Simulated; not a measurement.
**C₂H₆FGaS: single points with varied inputs**

Aim: run C₂H₆FGaS under a spread of inputs, and see what each costs and gives.

Program: an electronic-structure code, Gaussian basis. Level of theory: the settings change from run to run. These are calculated values, not measurements.

### 1 The molecule

The geometry comes from an earlier relaxation with PBE0-D4 in a triple-zeta def2 set; it is a stationary point, not always the lowest conformer.

SMILES `C[S][Ga]([CH3])[F]`, 11 atoms, charge 0, spin multiplicity 1.

Atoms are counted from 1 here; the program's logs count them from 0.

Bond lengths: C1–S2 1.822 Å, C1–H6 1.089 Å, C1–H7 1.089 Å, C1–H8 1.090 Å, S2–Ga3 2.185 Å, Ga3–C4 1.950 Å, Ga3–F5 1.760 Å, C4–H9 1.092 Å, C4–H10 1.090 Å, C4–H11 1.092 Å. Angles: S2–C1–H6 111.6°, S2–C1–H7 111.7°, S2–C1–H8 106.4°, H6–C1–H7 109.9°, H6–C1–H8 108.5°, H7–C1–H8 108.5°, C1–S2–Ga3 100.7°, S2–Ga3–C4 129.2°, S2–Ga3–F5 112.2°, C4–Ga3–F5 118.6°, Ga3–C4–H9 110.3°, Ga3–C4–H10 109.8°, Ga3–C4–H11 110.3°, H9–C4–H10 109.1°, H9–C4–H11 108.0°, H10–C4–H11 109.2°.

As a file:

```xyz
11
charge 0, multiplicity 1
C    -1.8224    0.5518    0.6910
S    -1.2073    1.4189   -0.7883
Ga    0.7260    0.4371   -1.0578
C     1.5530   -0.9719    0.0076
F     1.6010    1.0619   -2.4513
H    -1.9690   -0.5106    0.5016
H    -1.1584    0.6878    1.5434
H    -2.7876    0.9972    0.9304
H     1.6929   -0.6360    1.0367
H     2.5214   -1.2352   -0.4173
H     0.9159   -1.8580    0.0248
```

### 2 CCSD/aug-cc-pVDZ

Options: a grid of angular degree 11, correlated electrons set to all.

in.yaml

```yaml
crystal:
  periodic: [false, false, false]
  atoms:
    - {symbol: C, position_ang: [-1.822421, 0.551805, 0.690965]}
    - {symbol: S, position_ang: [-1.207338, 1.418883, -0.788340]}
    - {symbol: Ga, position_ang: [0.726035, 0.437130, -1.057799]}
    - {symbol: C, position_ang: [1.552976, -0.971899, 0.007576]}
    - {symbol: F, position_ang: [1.601006, 1.061869, -2.451257]}
    - {symbol: H, position_ang: [-1.968994, -0.510581, 0.501615]}
    - {symbol: H, position_ang: [-1.158430, 0.687803, 1.543384]}
    - {symbol: H, position_ang: [-2.787604, 0.997206, 0.930372]}
    - {symbol: H, position_ang: [1.692868, -0.635975, 1.036713]}
    - {symbol: H, position_ang: [2.521420, -1.235214, -0.417286]}
    - {symbol: H, position_ang: [0.915881, -1.858027, 0.024759]}
basis:
  gaussian: {orbitals: aug-cc-pVDZ, final_grid: {core_spheres: 5, valence_spheres: 4, degree: 11}}
hamiltonian: {xc: {name: HF}}
correlation: {method: ccsd, electrons: all}
```

Run with:

```bash
dft run in.yaml --threads 4 --pin off --events-out ev --progress --plain --max-ram 10444MiB
```

The log of the run:

```text
Functional definition: HF
  name "HF"
  cite "Fock, Z. Phys. 61, 126 (1930) doi:10.1007/BF01340294"
  parent pbe
  exchange = exact_x
  correlation = 0
1877 factors; integrals over basis functions are off by at most 1.1e-3 eV
mean field evaluation 1: about -68011.4488 eV, gradient 4.3e1 eV
mean field evaluation 2: about -68011.5100 eV, gradient 4.3e1 eV
mean field evaluation 4: about -68015.5710 eV, gradient 3.9e0 eV
mean field evaluation 8: about -68015.6361 eV, gradient 2.7e-1 eV
mean field evaluation 16: about -68011.4492 eV, gradient 4.3e1 eV
mean field -68015.63652525 eV, -2499.5285396487 hartree, gradient 7.3e-7 eV, S^2 0.000000; 0 other end points of the search recorded, 0 dependent functions left out
reference -68015.63652525 eV, -2499.5285396487 hartree; 37, 37 occupied and 149, 149 virtual orbitals, 1877 factors
second order -21.13928923 eV of doubles, -0.00000000 eV of singles
cycle   1  -21.71120989 eV  change   -5.7e-1 eV  update   1.2e-1
cycle   2  -22.25204118 eV  change   -5.4e-1 eV  update   3.5e-2
cycle   3  -22.39239310 eV  change   -1.4e-1 eV  update   1.9e-2
cycle   4  -22.39315399 eV  change   -7.6e-4 eV  update   4.6e-3
cycle   5  -22.38962681 eV  change    3.5e-3 eV  update   2.0e-3
cycle   6  -22.38976231 eV  change   -1.4e-4 eV  update   6.5e-4
cycle   7  -22.38967474 eV  change    8.8e-5 eV  update   2.5e-4
cycle   8  -22.38959271 eV  change    8.2e-5 eV  update   9.1e-5
Total energy: -68038.02611796 eV, -2500.3513420046 hartree
```

Wall time 23 s (4 threads of AMD EPYC 9R45, shared host); peak memory 4.3 GiB.

T1 0.009.

### 3 CAM-B3LYP/x2c-TZVPPall

This run has a grid of angular degree 11, D3(BJ) dispersion, the search for lower states set to off.

Edit in.yaml of step 2 so:

```diff
@@ -15,4 +15,5 @@
 basis:
-  gaussian: {orbitals: aug-cc-pVDZ, final_grid: {core_spheres: 5, valence_spheres: 4, degree: 11}}
-hamiltonian: {xc: {name: HF}}
-correlation: {method: ccsd, electrons: all}
+  gaussian: {orbitals: x2c-TZVPPall, final_grid: {core_spheres: 5, valence_spheres: 4, degree: 11}}
+hamiltonian: {xc: {name: CAM-B3LYP}, dispersion: d3bj}
+scf: {lower_state_search: off}
+output: {forces: true}
```

Same command.

The log of the run:

```text
Functional definition: CAM-B3LYP
  name "CAM-B3LYP"
  cite "Yanai, Tew & Handy, Chem. Phys. Lett. 393, 51 (2004) doi:10.1016/j.cplett.2004.06.011"
  cite "Iikura, Tsuneda, Yanai & Hirao, J. Chem. Phys. 115, 3540 (2001) doi:10.1063/1.1383587"
  cite "Becke, Phys. Rev. A 38, 3098 (1988) doi:10.1103/PhysRevA.38.3098"
  cite "Lee, Yang & Parr, Phys. Rev. B 37, 785 (1988) doi:10.1103/PhysRevB.37.785"
  cite "Vosko, Wilk & Nusair, Can. J. Phys. 58, 1200 (1980) doi:10.1139/p80-159"
  parameter alpha = 0.19
  parameter beta = 0.46
  parameter omega = 0.33/bohr
  parameter ac = 0.81
  # Exact exchange under (alpha + beta erf(omega r))/r, Becke's under what is left of 1/r.
  exchange = (1 - alpha - beta)*b88_x + beta*b88_x_sr(omega) + alpha*exact_x + beta*exact_x_lr(omega)
  correlation = (1 - ac)*vwn5_c + ac*lyp_c
these checks for a lower state are left out or cut short: stability, starts, cluster_reference, orbital_swaps, neighbouring_geometries, increment
1574 factors; their error is unknown
359 factors; integrals over basis functions are off by at most 9.4e-6 eV
mean field evaluation 1: about -68650.6434 eV, gradient 7.0e1 eV
mean field evaluation 2: about -68647.4584 eV, gradient 8.8e1 eV
mean field evaluation 4: about -68659.2641 eV, gradient 2.9e0 eV
mean field evaluation 8: about -68659.3174 eV, gradient 1.3e-1 eV
mean field evaluation 16: about -68659.4658 eV, gradient 1.2e-3 eV
mean field -68659.46581949 eV, -2523.1888298087 hartree, gradient 2.7e-6 eV, S^2 0.000000; 0 other end points of the search recorded, 0 dependent functions left out
the calculation of the forces begins
reference -68659.46591685 eV, -2523.1888333867 hartree; 37, 37 occupied and 230, 230 virtual orbitals, 1574 factors
Total energy: -68659.66392346 eV, -2523.1961099955 hartree
Relativity: scalar
Atom 0 at    -1.822421     0.551805     0.690965 Å, force    -0.055118    -0.036134     0.019071 eV/Å
Atom 1 at    -1.207338     1.418883    -0.788340 Å, force     0.252070    -0.065837    -0.105188 eV/Å
Atom 2 at     0.726035     0.437130    -1.057799 Å, force    -0.172122    -0.164097     0.325444 eV/Å
Atom 3 at     1.552976    -0.971899     0.007576 Å, force    -0.049781     0.100723    -0.090880 eV/Å
Atom 4 at     1.601006     1.061869    -2.451257 Å, force     0.014217     0.021676    -0.031891 eV/Å
Atom 5 at    -1.968994    -0.510581     0.501615 Å, force     0.006914     0.099902     0.034971 eV/Å
Atom 6 at    -1.158430     0.687803     1.543384 Å, force    -0.088373     0.006811    -0.049280 eV/Å
Atom 7 at    -2.787604     0.997206     0.930372 Å, force     0.100397    -0.057350     0.007206 eV/Å
Atom 8 at     1.692868    -0.635975     1.036713 Å, force     0.028051    -0.022324    -0.091827 eV/Å
Atom 9 at     2.521420    -1.235214    -0.417286 Å, force    -0.110887     0.056134     0.009245 eV/Å
Atom 10 at     0.915881    -1.858027     0.024759 Å, force     0.074632     0.060496    -0.026873 eV/Å
Dipole moment:    -0.167038    -0.467515     0.678883 e Å
Checks for a lower state left out: stability, starts, cluster_reference, orbital_swaps, neighbouring_geometries, increment
```

Run time: 2.1 s. Hardware: 4 threads of AMD EPYC 9R45, shared host; peak memory 0.96 GiB.

Largest force 0.403 eV/Å, dipole 4.04 D.

### 4 CAM-B3LYP/cc-pVTZ-DK

Options: charge -1, multiplicity 2.

Edit in.yaml of step 3 so:

```diff
@@ -15,5 +15,5 @@
 basis:
-  gaussian: {orbitals: x2c-TZVPPall, final_grid: {core_spheres: 5, valence_spheres: 4, degree: 11}}
-hamiltonian: {xc: {name: CAM-B3LYP}, dispersion: d3bj}
-scf: {lower_state_search: off}
-output: {forces: true}
+  gaussian: {orbitals: cc-pVTZ-DK}
+total_charge: -1
+magnetization: {spin_polarized: true, initial_magnetization: 1}
+hamiltonian: {xc: {name: CAM-B3LYP}}
```

Same command.

The log of the run:

```text
Functional definition: CAM-B3LYP
  name "CAM-B3LYP"
  cite "Yanai, Tew & Handy, Chem. Phys. Lett. 393, 51 (2004) doi:10.1016/j.cplett.2004.06.011"
  cite "Iikura, Tsuneda, Yanai & Hirao, J. Chem. Phys. 115, 3540 (2001) doi:10.1063/1.1383587"
  cite "Becke, Phys. Rev. A 38, 3098 (1988) doi:10.1103/PhysRevA.38.3098"
  cite "Lee, Yang & Parr, Phys. Rev. B 37, 785 (1988) doi:10.1103/PhysRevB.37.785"
  cite "Vosko, Wilk & Nusair, Can. J. Phys. 58, 1200 (1980) doi:10.1139/p80-159"
  parameter alpha = 0.19
  parameter beta = 0.46
  parameter omega = 0.33/bohr
  parameter ac = 0.81
  # Exact exchange under (alpha + beta erf(omega r))/r, Becke's under what is left of 1/r.
  exchange = (1 - alpha - beta)*b88_x + beta*b88_x_sr(omega) + alpha*exact_x + beta*exact_x_lr(omega)
  correlation = (1 - ac)*vwn5_c + ac*lyp_c
1523 factors; their error is unknown
360 factors; integrals over basis functions are off by at most 8.7e-6 eV
mean field evaluation 1: about -68653.1958 eV, gradient 3.5e1 eV
mean field evaluation 2: about -68652.8463 eV, gradient 3.6e1 eV
mean field evaluation 4: about -68658.1873 eV, gradient 1.8e0 eV
mean field evaluation 8: about -68658.2038 eV, gradient 9.5e-2 eV
mean field evaluation 16: about -68658.3661 eV, gradient 8.7e-3 eV
mean field evaluation 32: about -68658.5287 eV, gradient 1.9e-5 eV
mean field -68658.52872025 eV, -2523.1543920469 hartree, gradient 1.4e-5 eV, S^2 0.754239; 4 other end points of the search recorded, 0 dependent functions left out
reference -68658.52886548 eV, -2523.1543973839 hartree; 38, 37 occupied and 213, 214 virtual orbitals, 1523 factors
Total energy: -68658.52886548 eV, -2523.1543973839 hartree
Relativity: scalar
```

It took 11 s on 4 threads of AMD EPYC 9R45, shared host; peak memory 1.7 GiB.

⟨S²⟩ 0.754.

### 5 r2SCAN50/ANO-RCC-VTZP

Options: unrestricted orbitals, coordinates scaled by 1.25.

in.yaml

```yaml
crystal:
  periodic: [false, false, false]
  atoms:
    - {symbol: C, position_ang: [-2.278026, 0.689756, 0.863706]}
    - {symbol: S, position_ang: [-1.509172, 1.773604, -0.985425]}
    - {symbol: Ga, position_ang: [0.907544, 0.546413, -1.322249]}
    - {symbol: C, position_ang: [1.941220, -1.214874, 0.009470]}
    - {symbol: F, position_ang: [2.001257, 1.327336, -3.064071]}
    - {symbol: H, position_ang: [-2.461243, -0.638226, 0.627019]}
    - {symbol: H, position_ang: [-1.448038, 0.859754, 1.929230]}
    - {symbol: H, position_ang: [-3.484505, 1.246508, 1.162965]}
    - {symbol: H, position_ang: [2.116085, -0.794969, 1.295891]}
    - {symbol: H, position_ang: [3.151775, -1.544017, -0.521608]}
    - {symbol: H, position_ang: [1.144851, -2.322534, 0.030949]}
basis:
  gaussian: {orbitals: ANO-RCC-VTZP}
magnetization: {spin_polarized: true, initial_magnetization: 0}
hamiltonian: {xc: {name: r2SCAN50}}
output: {forces: true}
```

Same command.

The log of the run:

```text
Functional definition: r2SCAN50
  name "r2SCAN50"
  cite "Bursch, Neugebauer, Ehlert & Grimme, J. Chem. Phys. 156, 134105 (2022) doi:10.1063/5.0086040"
  cite "Furness, Kaplan, Ning, Perdew & Sun, J. Phys. Chem. Lett. 11, 8208 (2020) doi:10.1021/acs.jpclett.0c02405"
  cite "Furness, Kaplan, Ning, Perdew & Sun, J. Phys. Chem. Lett. 11, 9248 (2020) doi:10.1021/acs.jpclett.0c03077"
  parent r2scan
  parameter a = 0.5
  parameter k0 = 0.174
  parameter k1 = 0.065
  parameter a1 = 4.9479
  exchange = (1 - a)*r2scan_x(k0 = k0, k1 = k1, a1 = a1) + a*exact_x
  correlation = r2scan_c
2086 factors; their error is unknown
mean field evaluation 1: about -68634.1281 eV, gradient 3.5e1 eV
mean field evaluation 2: about -68624.2132 eV, gradient 6.6e1 eV
mean field evaluation 4: about -68639.2203 eV, gradient 3.6e0 eV
mean field evaluation 8: about -68639.2780 eV, gradient 2.3e-1 eV
mean field evaluation 16: about -68640.0239 eV, gradient 7.0e-4 eV
mean field evaluation 32: about -68639.8127 eV, gradient 2.1e0 eV
mean field -68640.03630608 eV, -2522.4748083607 hartree, gradient 2.2e-5 eV, S^2 0.184617; 7 other end points of the search recorded, 0 dependent functions left out
the calculation of the forces begins
reference -68640.03632645 eV, -2522.4748091093 hartree; 37, 37 occupied and 214, 214 virtual orbitals, 2086 factors
Total energy: -68640.03632645 eV, -2522.4748091093 hartree
Relativity: scalar
Atom 0 at    -2.278026     0.689756     0.863706 Å, force    -0.871952    -0.739043     1.527719 eV/Å
Atom 1 at    -1.509172     1.773604    -0.985425 Å, force     0.913705    -2.907383     2.761173 eV/Å
Atom 2 at     0.907544     0.546413    -1.322249 Å, force     0.714255     0.516857    -1.140821 eV/Å
Atom 3 at     1.941220    -1.214874     0.009470 Å, force     1.258339    -2.060542     1.529509 eV/Å
Atom 4 at     2.001257     1.327336    -3.064071 Å, force    -1.970169    -1.444832     3.182863 eV/Å
Atom 5 at    -2.461243    -0.638226     0.627019 Å, force     0.776206     4.927126     0.644907 eV/Å
Atom 6 at    -1.448038     0.859754     1.929230 Å, force    -2.898305    -0.505489    -4.076879 eV/Å
Atom 7 at    -3.484505     1.246508     1.162965 Å, force     4.466207    -1.881806    -1.313380 eV/Å
Atom 8 at     2.116085    -0.794969     1.295891 Å, force    -0.703951    -1.337768    -4.715515 eV/Å
Atom 9 at     3.151775    -1.544017    -0.521608 Å, force    -4.442449     1.324591     1.807533 eV/Å
Atom 10 at     1.144851    -2.322534     0.030949 Å, force     2.758114     4.108288    -0.207110 eV/Å
Dipole moment:    -0.309072    -0.779917     1.155687 e Å
```

It took 31 s on 4 threads of AMD EPYC 9R45, shared host; peak memory 2.1 GiB.

Largest force 5.029 eV/Å, dipole 6.86 D, ⟨S²⟩ 0.185. The spin excess of 0.18 shows a contaminated determinant.

### 6 SPW92/cc-pVDZ

Set apart from the defaults: atoms shaken by 0.15 Å, a point charge of 1.00 e beside it.

in.yaml

```yaml
crystal:
  periodic: [false, false, false]
  atoms:
    - {symbol: C, position_ang: [-2.035334, 0.432867, 0.852316]}
    - {symbol: S, position_ang: [-1.330132, 1.386557, -0.700465]}
    - {symbol: Ga, position_ang: [0.919206, 0.547890, -0.885142]}
    - {symbol: C, position_ang: [1.561877, -1.113511, 0.329764]}
    - {symbol: F, position_ang: [1.424283, 1.177420, -2.697695]}
    - {symbol: H, position_ang: [-2.252097, -0.630608, 0.547444]}
    - {symbol: H, position_ang: [-1.102214, 0.982159, 1.472456]}
    - {symbol: H, position_ang: [-2.825182, 0.875872, 1.072217]}
    - {symbol: H, position_ang: [2.039679, -0.657904, 1.092425]}
    - {symbol: H, position_ang: [2.649788, -1.385260, -0.608970]}
    - {symbol: H, position_ang: [1.210368, -1.788268, -0.009359]}
basis:
  gaussian: {orbitals: cc-pVDZ, point_charges: [{charge: 1.00, position_ang: [7.359, 0.390, -0.683]}]}
hamiltonian: {xc: {name: SPW92}}
output: {forces: true}
```

Launched as before.

The log of the run:

```text
Functional definition: SPW92
  name "SPW92"
  cite "Dirac, Proc. Camb. Phil. Soc. 26, 376 (1930) doi:10.1017/S0305004100016108"
  cite "Slater, Phys. Rev. 81, 385 (1951) doi:10.1103/PhysRev.81.385"
  cite "Perdew & Wang, Phys. Rev. B 45, 13244 (1992) doi:10.1103/PhysRevB.45.13244"
  exchange = slater_x
  correlation = pw_c
1473 factors; their error is unknown
mean field evaluation 1: about -67919.7479 eV, gradient 8.8e1 eV
mean field evaluation 2: about -67843.1425 eV, gradient 1.9e2 eV
mean field evaluation 4: about -67936.8526 eV, gradient 2.8e1 eV
mean field evaluation 8: about -67938.7195 eV, gradient 5.3e-1 eV
mean field evaluation 16: about -67938.6710 eV, gradient 2.3e-3 eV
mean field -67938.67104800 eV, -2496.7001105286 hartree, gradient 1.9e-5 eV, S^2 0.000000; 0 other end points of the search recorded, 0 dependent functions left out
the calculation of the forces begins
reference -67938.67108847 eV, -2496.7001120160 hartree; 37, 37 occupied and 80, 80 virtual orbitals, 1473 factors
Total energy: -67938.67108847 eV, -2496.7001120160 hartree
Atom 0 at    -2.035334     0.432867     0.852316 Å, force    10.860309    -2.047187    -2.759042 eV/Å
Atom 1 at    -1.330132     1.386557    -0.700465 Å, force     0.863090    -1.011248     0.082596 eV/Å
Atom 2 at     0.919206     0.547890    -0.885142 Å, force    -1.619648     0.104939    -1.910605 eV/Å
Atom 3 at     1.561877    -1.113511     0.329764 Å, force    10.854166    16.813446    -0.309166 eV/Å
Atom 4 at     1.424283     1.177420    -2.697695 Å, force    -0.370958    -1.109719     3.166384 eV/Å
Atom 5 at    -2.252097    -0.630608     0.547444 Å, force     0.876513     0.410292     0.739649 eV/Å
Atom 6 at    -1.102214     0.982159     1.472456 Å, force    -2.459852    -2.633948    -0.490506 eV/Å
Atom 7 at    -2.825182     0.875872     1.072217 Å, force    -8.195600     4.814577     2.244193 eV/Å
Atom 8 at     2.039679    -0.657904     1.092425 Å, force     1.378400     0.796101     3.595823 eV/Å
Atom 9 at     2.649788    -1.385260    -0.608970 Å, force    -2.256541     1.035402     2.495525 eV/Å
Atom 10 at     1.210368    -1.788268    -0.009359 Å, force    -9.932840   -17.184963    -6.813491 eV/Å
Dipole moment:    -0.179414    -0.430933     0.846058 e Å
```

Run time: 0.4 s. Hardware: 4 threads of AMD EPYC 9R45, shared host.

Largest force 20.986 eV/Å, dipole 4.64 D.

### 7 B2GP-PLYP/aug-pcseg-2

This run has atoms shaken by 0.03 Å.

in.yaml

```yaml
crystal:
  periodic: [false, false, false]
  atoms:
    - {symbol: C, position_ang: [-1.821057, 0.565584, 0.689521]}
    - {symbol: S, position_ang: [-1.242315, 1.426745, -0.785682]}
    - {symbol: Ga, position_ang: [0.693168, 0.438342, -1.019659]}
    - {symbol: C, position_ang: [1.534096, -1.004351, 0.042553]}
    - {symbol: F, position_ang: [1.585586, 1.072640, -2.483141]}
    - {symbol: H, position_ang: [-2.002850, -0.529111, 0.499102]}
    - {symbol: H, position_ang: [-1.201374, 0.683648, 1.547880]}
    - {symbol: H, position_ang: [-2.817574, 0.986624, 0.966550]}
    - {symbol: H, position_ang: [1.636701, -0.600942, 1.025308]}
    - {symbol: H, position_ang: [2.499614, -1.247653, -0.407423]}
    - {symbol: H, position_ang: [0.920774, -1.842171, -0.018120]}
basis:
  gaussian: {orbitals: aug-pcseg-2}
hamiltonian: {xc: {name: B2GP-PLYP}}
```

Launched as before.

The log of the run:

```text
Functional definition: B2GP-PLYP
  name "B2GP-PLYP"
  cite "Karton, Tarnopolsky, Lamère, Schatz & Martin, J. Phys. Chem. A 112, 12868 (2008) doi:10.1021/jp801805p"
  cite "Becke, Phys. Rev. A 38, 3098 (1988) doi:10.1103/PhysRevA.38.3098"
  cite "Lee, Yang & Parr, Phys. Rev. B 37, 785 (1988) doi:10.1103/PhysRevB.37.785"
  parameter a = 0.65
  parameter c = 0.36
  exchange = (1 - a)*b88_x + a*exact_x
  correlation = (1 - c)*lyp_c + c*(mp2_os + mp2_ss)
2370 factors; integrals over basis functions are off by at most 8.5e-4 eV
mean field evaluation 1: about -68066.5541 eV, gradient 5.9e1 eV
mean field evaluation 2: about -68066.6833 eV, gradient 5.9e1 eV
mean field evaluation 4: about -68073.4648 eV, gradient 6.9e0 eV
mean field evaluation 8: about -68073.5513 eV, gradient 5.5e-1 eV
mean field evaluation 16: about -68073.5521 eV, gradient 2.0e-4 eV
mean field -68073.55212091 eV, -2501.6568985324 hartree, gradient 5.8e-6 eV, S^2 0.000000; 0 other end points of the search recorded, 0 dependent functions left out
17 core orbitals not correlated: weight in the atoms' cores, before any rotation towards them, 1.000 or more for the frozen orbitals, at most 0.000 for the correlated occupied ones
reference -68073.55228347 eV, -2501.6569045064 hartree; 20, 20 occupied and 348, 348 virtual orbitals, 2370 factors
second order -29.65639157 eV of doubles, -0.00000000 eV of singles
Total energy: -68084.22858443 eV, -2502.0492513302 hartree
```

It took 7.5 s on 4 threads of AMD EPYC 9R45, shared host; peak memory 2.1 GiB.

### 8 HF/def2-TZVP

Set apart from the defaults: relativity set to scalar.

in.yaml

```yaml
crystal:
  periodic: [false, false, false]
  atoms:
    - {symbol: C, position_ang: [-1.822421, 0.551805, 0.690965]}
    - {symbol: S, position_ang: [-1.207338, 1.418883, -0.788340]}
    - {symbol: Ga, position_ang: [0.726035, 0.437130, -1.057799]}
    - {symbol: C, position_ang: [1.552976, -0.971899, 0.007576]}
    - {symbol: F, position_ang: [1.601006, 1.061869, -2.451257]}
    - {symbol: H, position_ang: [-1.968994, -0.510581, 0.501615]}
    - {symbol: H, position_ang: [-1.158430, 0.687803, 1.543384]}
    - {symbol: H, position_ang: [-2.787604, 0.997206, 0.930372]}
    - {symbol: H, position_ang: [1.692868, -0.635975, 1.036713]}
    - {symbol: H, position_ang: [2.521420, -1.235214, -0.417286]}
    - {symbol: H, position_ang: [0.915881, -1.858027, 0.024759]}
basis:
  gaussian: {orbitals: def2-TZVP}
hamiltonian: {xc: {name: HF}, pseudopotentials: {relativity: scalar}}
```

The command is unchanged.

The log of the run:

```text
Functional definition: HF
  name "HF"
  cite "Fock, Z. Phys. 61, 126 (1930) doi:10.1007/BF01340294"
  parent pbe
  exchange = exact_x
  correlation = 0
1731 factors; their error is unknown
mean field evaluation 1: about -68452.9807 eV, gradient 4.2e1 eV
mean field evaluation 2: about -68455.6620 eV, gradient 2.7e1 eV
mean field evaluation 4: about -68456.7010 eV, gradient 1.5e0 eV
mean field evaluation 8: about -68456.7087 eV, gradient 4.2e-2 eV
mean field -68457.66527877 eV, -2515.7727967225 hartree, gradient 2.3e-5 eV, S^2 0.000000; 0 other end points of the search recorded, 0 dependent functions left out
reference -68457.66527877 eV, -2515.7727967225 hartree; 37, 37 occupied and 177, 177 virtual orbitals, 1731 factors
Total energy: -68457.66527877 eV, -2515.7727967225 hartree
Relativity: scalar
```

It took 0.6 s on 4 threads of AMD EPYC 9R45, shared host; peak memory 0.53 GiB.

(Part 1 of 2 ends here.)
